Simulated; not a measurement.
# C₂H₈Cl₂N₂Si: one molecule under many settings

How do the results and run time of C₂H₈Cl₂N₂Si respond when the settings are drawn wide?

Computed with an electronic-structure code, Gaussian basis. Level: the settings change from run to run.

**1. The relaxed structure**

The geometry comes from an earlier relaxation with PBE0-D4 in a triple-zeta def2 set; it is a stationary point, not always the lowest conformer.

SMILES `CN[Si](Cl)(Cl)NC`, 15 atoms, charge 0, spin multiplicity 1.

Atoms are counted from 1 here; the program's logs count them from 0.

Bond lengths: C1–N2 1.449 Å, C1–H8 1.096 Å, C1–H9 1.090 Å, C1–H10 1.093 Å, N2–Si3 1.690 Å, N2–H11 1.009 Å, Si3–Cl4 2.060 Å, Si3–Cl5 2.060 Å, Si3–N6 1.690 Å, N6–C7 1.449 Å, N6–H12 1.009 Å, C7–H13 1.096 Å, C7–H14 1.093 Å, C7–H15 1.090 Å. Angles: N2–C1–H8 112.8°, N2–C1–H9 109.5°, N2–C1–H10 110.5°, H8–C1–H9 107.9°, H8–C1–H10 108.4°, H9–C1–H10 107.5°, C1–N2–Si3 127.4°, C1–N2–H11 113.5°, Si3–N2–H11 114.5°, N2–Si3–Cl4 115.9°, N2–Si3–Cl5 106.7°, N2–Si3–N6 107.4°, Cl4–Si3–Cl5 104.5°, Cl4–Si3–N6 106.7°, Cl5–Si3–N6 115.9°, Si3–N6–C7 127.4°, Si3–N6–H12 114.5°, C7–N6–H12 113.5° and more.

**2. SVWN5/def2-TZVPP**

Set apart from the defaults: high accuracy.

File in.yaml:

```yaml
crystal:
  periodic: [false, false, false]
  atoms:
    - {symbol: C, position_ang: [-0.628379, 1.609725, -2.130115]}
    - {symbol: N, position_ang: [0.136897, 0.867624, -1.148463]}
    - {symbol: Si, position_ang: [-0.448442, -0.237029, -0.011338]}
    - {symbol: Cl, position_ang: [-0.864300, -2.125055, -0.722275]}
    - {symbol: Cl, position_ang: [-2.267442, 0.483173, 0.633288]}
    - {symbol: N, position_ang: [0.738404, -0.415620, 1.178385]}
    - {symbol: C, position_ang: [0.865160, -1.491205, 2.141220]}
    - {symbol: H, position_ang: [-0.732372, 1.074833, -3.080670]}
    - {symbol: H, position_ang: [-1.628879, 1.802177, -1.742421]}
    - {symbol: H, position_ang: [-0.160462, 2.577469, -2.328429]}
    - {symbol: H, position_ang: [1.100257, 0.724634, -1.413400]}
    - {symbol: H, position_ang: [1.157889, 0.449926, 1.484265]}
    - {symbol: H, position_ang: [0.322755, -1.293922, 3.072540]}
    - {symbol: H, position_ang: [1.916479, -1.665119, 2.384702]}
    - {symbol: H, position_ang: [0.470835, -2.412512, 1.712211]}
basis:
  gaussian: {orbitals: def2-TZVPP}
hamiltonian: {xc: {name: SVWN5}}
accuracy: high
output: {forces: true}
```

Started as:

```bash
> dft run in.yaml --threads 2 --pin off --events-out ev --progress --plain --max-ram 32768MiB --backend cuda --devices 0, --max-vram 18GiB
```

The program printed, shortened:

```text
Functional definition: SVWN5
  name "SVWN5"
  cite "Dirac, Proc. Camb. Phil. Soc. 26, 376 (1930) doi:10.1017/S0305004100016108"
  cite "Slater, Phys. Rev. 81, 385 (1951) doi:10.1103/PhysRev.81.385"
  cite "Vosko, Wilk & Nusair, Can. J. Phys. 58, 1200 (1980) doi:10.1139/p80-159"
[...]
6360 factors; integrals over basis functions are off by at most 7.1e-8 eV
[...]
mean field -37958.65372134 eV, -1394.9547949597 hartree, gradient 4.0e-8 eV, S^2 0.000000; 0 other end points of the search recorded, 0 dependent functions left out
[...]
reference -37958.65372572 eV, -1394.9547951206 hartree; 41, 41 occupied and 321, 321 virtual orbitals, 6360 factors
Total energy: -37958.65372572 eV, -1394.9547951206 hartree
Atom 0 at    -0.628379     1.609725    -2.130115 Å, force     0.323828    -0.307478     0.373007 eV/Å
Atom 1 at     0.136897     0.867624    -1.148463 Å, force    -0.578455     0.107525     0.030088 eV/Å
Atom 2 at    -0.448442    -0.237029    -0.011338 Å, force     0.024833     0.012975     0.000765 eV/Å
Atom 3 at    -0.864300    -2.125055    -0.722275 Å, force     0.037981     0.078932     0.114080 eV/Å
Atom 4 at    -2.267442     0.483173     0.633288 Å, force     0.091639    -0.011141    -0.110197 eV/Å
Atom 5 at     0.738404    -0.415620     1.178385 Å, force    -0.240184    -0.535261    -0.054369 eV/Å
Atom 6 at     0.865160    -1.491205     2.141220 Å, force    -0.050244     0.450325    -0.364966 eV/Å
Atom 7 at    -0.732372     1.074833    -3.080670 Å, force    -0.041486    -0.132303    -0.246701 eV/Å
Atom 8 at    -1.628879     1.802177    -1.742421 Å, force    -0.317151     0.041888     0.155116 eV/Å
Atom 9 at    -0.160462     2.577469    -2.328429 Å, force     0.105111     0.258809    -0.050509 eV/Å
Atom 10 at     1.100257     0.724634    -1.413400 Å, force     0.463903    -0.082104    -0.083153 eV/Å
Atom 11 at     1.157889     0.449926     1.484265 Å, force     0.193184     0.425442     0.102620 eV/Å
Atom 12 at     0.322755    -1.293922     3.072540 Å, force    -0.143677     0.035598     0.241175 eV/Å
Atom 13 at     1.916479    -1.665119     2.384702 Å, force     0.269882    -0.062883     0.061669 eV/Å
Atom 14 at     0.470835    -2.412512     1.712211 Å, force    -0.139165    -0.280322    -0.168625 eV/Å
Dipole moment:     0.507065     0.264989     0.015045 e Å
```

Run time: 15 s. Hardware: 1 × H100 (card shared with other runs) with 2 threads of AMD EPYC 7R13, shared host; peak host memory 1.5 GiB.

Largest force 0.589 eV/Å, dipole 2.75 D.

**3. SPW92/6-31++G****

Options: unrestricted orbitals.

in.yaml, as its differences from that of step 2:

```diff
@@ -19,5 +19,5 @@
 basis:
-  gaussian: {orbitals: def2-TZVPP}
-hamiltonian: {xc: {name: SVWN5}}
-accuracy: high
+  gaussian: {orbitals: "6-31++G**"}
+magnetization: {spin_polarized: true, initial_magnetization: 0}
+hamiltonian: {xc: {name: SPW92}}
 output: {forces: true}
```

Started as:

```bash
> dft run in.yaml --threads 2 --pin off --events-out ev --progress --plain --max-ram 32768MiB --backend cpu
```

The program printed, shortened:

```text
Functional definition: SPW92
  name "SPW92"
  cite "Dirac, Proc. Camb. Phil. Soc. 26, 376 (1930) doi:10.1017/S0305004100016108"
  cite "Slater, Phys. Rev. 81, 385 (1951) doi:10.1103/PhysRev.81.385"
  cite "Perdew & Wang, Phys. Rev. B 45, 13244 (1992) doi:10.1103/PhysRevB.45.13244"
[...]
2001 factors; their error is unknown
[...]
mean field -37953.42275392 eV, -1394.7625604525 hartree, gradient 3.9e-5 eV, S^2 0.000000; 0 other end points of the search recorded, 0 dependent functions left out
[...]
reference -37953.42285777 eV, -1394.7625642692 hartree; 41, 41 occupied and 152, 152 virtual orbitals, 2001 factors
Total energy: -37953.42285777 eV, -1394.7625642692 hartree
Atom 0 at    -0.628379     1.609725    -2.130115 Å, force     0.306342    -0.265548     0.317664 eV/Å
Atom 1 at     0.136897     0.867624    -1.148463 Å, force    -0.555978     0.295355    -0.054227 eV/Å
[...]
Atom 5 at     0.738404    -0.415620     1.178385 Å, force    -0.077220    -0.626196     0.035452 eV/Å
Atom 6 at     0.865160    -1.491205     2.141220 Å, force    -0.028396     0.410680    -0.309494 eV/Å
Atom 7 at    -0.732372     1.074833    -3.080670 Å, force    -0.058111    -0.213383    -0.366062 eV/Å
Atom 8 at    -1.628879     1.802177    -1.742421 Å, force    -0.440799     0.084448     0.190579 eV/Å
Atom 9 at    -0.160462     2.577469    -2.328429 Å, force     0.158676     0.381608    -0.067674 eV/Å
Atom 10 at     1.100257     0.724634    -1.413400 Å, force     0.660382    -0.122563    -0.133157 eV/Å
Atom 11 at     1.157889     0.449926     1.484265 Å, force     0.269658     0.608523     0.160705 eV/Å
Atom 12 at     0.322755    -1.293922     3.072540 Å, force    -0.225230     0.065396     0.357616 eV/Å
Atom 13 at     1.916479    -1.665119     2.384702 Å, force     0.400349    -0.089524     0.084308 eV/Å
Atom 14 at     0.470835    -2.412512     1.712211 Å, force    -0.173076    -0.405210    -0.208754 eV/Å
Dipole moment:     0.544605     0.284608     0.016160 e Å
```

Wall time 6 s (2 threads of AMD EPYC 7R13, shared host); peak memory 0.38 GiB.

Largest force 0.685 eV/Å, dipole 2.95 D, ⟨S²⟩ 0.000.

**4. BHLYP/6-31G***

Set apart from the defaults: atoms shaken by 0.08 Å, D4 dispersion, high accuracy.

File in.yaml:

```yaml
crystal:
  periodic: [false, false, false]
  atoms:
    - {symbol: C, position_ang: [-0.655346, 1.531921, -2.079225]}
    - {symbol: N, position_ang: [0.254409, 1.002134, -1.262231]}
    - {symbol: Si, position_ang: [-0.394634, -0.109493, -0.060459]}
    - {symbol: Cl, position_ang: [-0.849793, -2.251503, -0.737838]}
    - {symbol: Cl, position_ang: [-2.204171, 0.420740, 0.707510]}
    - {symbol: N, position_ang: [0.756732, -0.393442, 1.189856]}
    - {symbol: C, position_ang: [0.933522, -1.474133, 2.231856]}
    - {symbol: H, position_ang: [-0.721235, 1.031009, -3.061261]}
    - {symbol: H, position_ang: [-1.583464, 1.947449, -1.745471]}
    - {symbol: H, position_ang: [-0.097261, 2.671449, -2.363158]}
    - {symbol: H, position_ang: [1.099482, 0.766031, -1.339126]}
    - {symbol: H, position_ang: [1.064847, 0.455100, 1.537912]}
    - {symbol: H, position_ang: [0.340909, -1.216184, 3.123341]}
    - {symbol: H, position_ang: [1.889554, -1.720500, 2.323742]}
    - {symbol: H, position_ang: [0.467346, -2.541201, 1.783296]}
basis:
  gaussian: {orbitals: "6-31G*"}
hamiltonian: {xc: {name: BHLYP}, dispersion: d4}
accuracy: high
output: {forces: true}
```

Launched as before.

The program printed, shortened:

```text
Functional definition: BHLYP
  name "BHLYP"
  cite "Becke, J. Chem. Phys. 98, 1372 (1993) doi:10.1063/1.464304"
  cite "Becke, Phys. Rev. A 38, 3098 (1988) doi:10.1103/PhysRevA.38.3098"
  cite "Lee, Yang & Parr, Phys. Rev. B 37, 785 (1988) doi:10.1103/PhysRevB.37.785"
[...]
3081 factors; integrals over basis functions are off by at most 2.3e-8 eV
[...]
mean field -38103.88205943 eV, -1400.2918379452 hartree, gradient 8.2e-8 eV, S^2 0.000000; 0 other end points of the search recorded, 0 dependent functions left out
[...]
reference -38103.88209186 eV, -1400.2918391370 hartree; 41, 41 occupied and 92, 92 virtual orbitals, 3081 factors
Total energy: -38104.43883373 eV, -1400.3122990231 hartree
Atom 0 at    -0.655346     1.531921    -2.079225 Å, force     1.853911     6.704493    -6.423114 eV/Å
[...]
Atom 5 at     0.756732    -0.393442     1.189856 Å, force    -0.616694    -2.062106    -0.587263 eV/Å
Atom 6 at     0.933522    -1.474133     2.231856 Å, force    -6.676448    -1.458753    -3.381181 eV/Å
Atom 7 at    -0.721235     1.031009    -3.061261 Å, force    -0.588657     0.213918     0.499689 eV/Å
Atom 8 at    -1.583464     1.947449    -1.745471 Å, force    -0.453840    -0.879596     0.923032 eV/Å
Atom 9 at    -0.097261     2.671449    -2.363158 Å, force    -1.861778    -2.858702     0.025891 eV/Å
Atom 10 at     1.099482     0.766031    -1.339126 Å, force     8.578230    -1.384958    -2.386688 eV/Å
Atom 11 at     1.064847     0.455100     1.537912 Å, force     0.941252     1.841089     0.838936 eV/Å
Atom 12 at     0.340909    -1.216184     3.123341 Å, force     0.836023    -0.293505    -0.211452 eV/Å
Atom 13 at     1.889554    -1.720500     2.323742 Å, force     4.244442    -0.370298     1.029217 eV/Å
Atom 14 at     0.467346    -2.541201     1.783296 Å, force     0.970095     3.269138     1.208292 eV/Å
Dipole moment:     0.532147     0.532564     0.185275 e Å
```

It took 17 s on 2 threads of AMD EPYC 7R13, shared host; peak memory 0.78 GiB.

Largest force 11.925 eV/Å, dipole 3.72 D.

**5. r2SCANh/aug-pcseg-2**

File in.yaml:

```yaml
crystal:
  periodic: [false, false, false]
  atoms:
    - {symbol: C, position_ang: [-0.628379, 1.609725, -2.130115]}
    - {symbol: N, position_ang: [0.136897, 0.867624, -1.148463]}
    - {symbol: Si, position_ang: [-0.448442, -0.237029, -0.011338]}
    - {symbol: Cl, position_ang: [-0.864300, -2.125055, -0.722275]}
    - {symbol: Cl, position_ang: [-2.267442, 0.483173, 0.633288]}
    - {symbol: N, position_ang: [0.738404, -0.415620, 1.178385]}
    - {symbol: C, position_ang: [0.865160, -1.491205, 2.141220]}
    - {symbol: H, position_ang: [-0.732372, 1.074833, -3.080670]}
    - {symbol: H, position_ang: [-1.628879, 1.802177, -1.742421]}
    - {symbol: H, position_ang: [-0.160462, 2.577469, -2.328429]}
    - {symbol: H, position_ang: [1.100257, 0.724634, -1.413400]}
    - {symbol: H, position_ang: [1.157889, 0.449926, 1.484265]}
    - {symbol: H, position_ang: [0.322755, -1.293922, 3.072540]}
    - {symbol: H, position_ang: [1.916479, -1.665119, 2.384702]}
    - {symbol: H, position_ang: [0.470835, -2.412512, 1.712211]}
basis:
  gaussian: {orbitals: aug-pcseg-2}
hamiltonian: {xc: {name: r2SCANh}}
```

Started as:

```bash
> dft run in.yaml --threads 2 --pin off --events-out ev --progress --plain --max-ram 32768MiB --backend cuda --devices 0, --max-vram 18GiB
```

The program printed, shortened:

```text
Functional definition: r2SCANh
  name "r2SCANh"
  cite "Bursch, Neugebauer, Ehlert & Grimme, J. Chem. Phys. 156, 134105 (2022) doi:10.1063/5.0086040"
  cite "Furness, Kaplan, Ning, Perdew & Sun, J. Phys. Chem. Lett. 11, 8208 (2020) doi:10.1021/acs.jpclett.0c02405"
  cite "Furness, Kaplan, Ning, Perdew & Sun, J. Phys. Chem. Lett. 11, 9248 (2020) doi:10.1021/acs.jpclett.0c03077"
  parent r2scan
[...]
2240 factors; their error is unknown
[...]
mean field -38110.07448231 eV, -1400.5194052886 hartree, gradient 6.4e-5 eV, S^2 0.000000; 0 other end points of the search recorded, 0 dependent functions left out
reference -38110.07451053 eV, -1400.5194063255 hartree; 41, 41 occupied and 477, 477 virtual orbitals, 2240 factors
Total energy: -38110.07451053 eV, -1400.5194063255 hartree
```

Wall time 5 s (1 × H100 (card shared with other runs) with 2 threads of AMD EPYC 7R13, shared host); peak host memory 1.1 GiB.

[end of part 1 of 2]
